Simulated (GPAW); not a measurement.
RbBi:

```xyz
2
Lattice="4.6853 0.0000 0.0000 0.0000 4.6853 0.0000 0.0000 0.0000 3.8589" Properties=species:S:1:pos:R:3 pbc="T T T"
Bi    0.0000    0.0000    0.0000
Rb    2.3426    2.3426    1.9294
```

The cell comes from a database or a generator and needn't be the stable form of this composition.

* Program: GPAW 26.7.0
* Task: single point
* Functional: PBE
* Potentials or basis: GPAW PAW data sets (gpaw-data 1.2.1)
* Cutoff: 600 eV
* Basis: pw
* k mesh: 6 × 6 × 7
* Occupations: fermi-dirac, width 0.05 eV
* Spin: no spin polarisation

On this cell: pressure -0.4 GPa; largest force under 0.003 eV/Å; band gap on the k mesh none (metal or under the smearing width).

The same run follows on a disturbed copy (atoms moved at random, drawn with an rms of 0.05 Å):

```
Bi Rb
1.0
     4.68527    0.00000    0.00000
     0.00000    4.68527    0.00000
     0.00000    0.00000    3.85888
Bi Rb
1 1
Direct
  0.00093 0.00407 0.00317
  0.51257 0.49505 0.48295
```

Task: What changes?

Result: The energy (extrapolated to zero smearing) moves by +3.6 meV/atom; pressure -0.3 GPa; largest force 0.141 eV/Å; band gap on the k mesh none (metal or under the smearing width).

Forces in eV/Å, atoms in the order of the input:
```
Bi   0.088 -0.068 -0.085
Rb  -0.088  0.069  0.085
```

Stress tensor (GPa, compression positive):
```
 0.33 -0.02 -0.03
-0.02  0.34  0.02
-0.03  0.02 -1.69
```

Caveats: spin-orbit coupling is left out, which moves the levels of the heavy elements.

Run times: of two timed runs behind this (PBE single point; inputs of 2 atoms), the shorter needed 23 s of wall time and the longer 65 s, on one thread of AMD EPYC 9B14 (Zen 4). The hosts were shared with other jobs, which can slow a run.
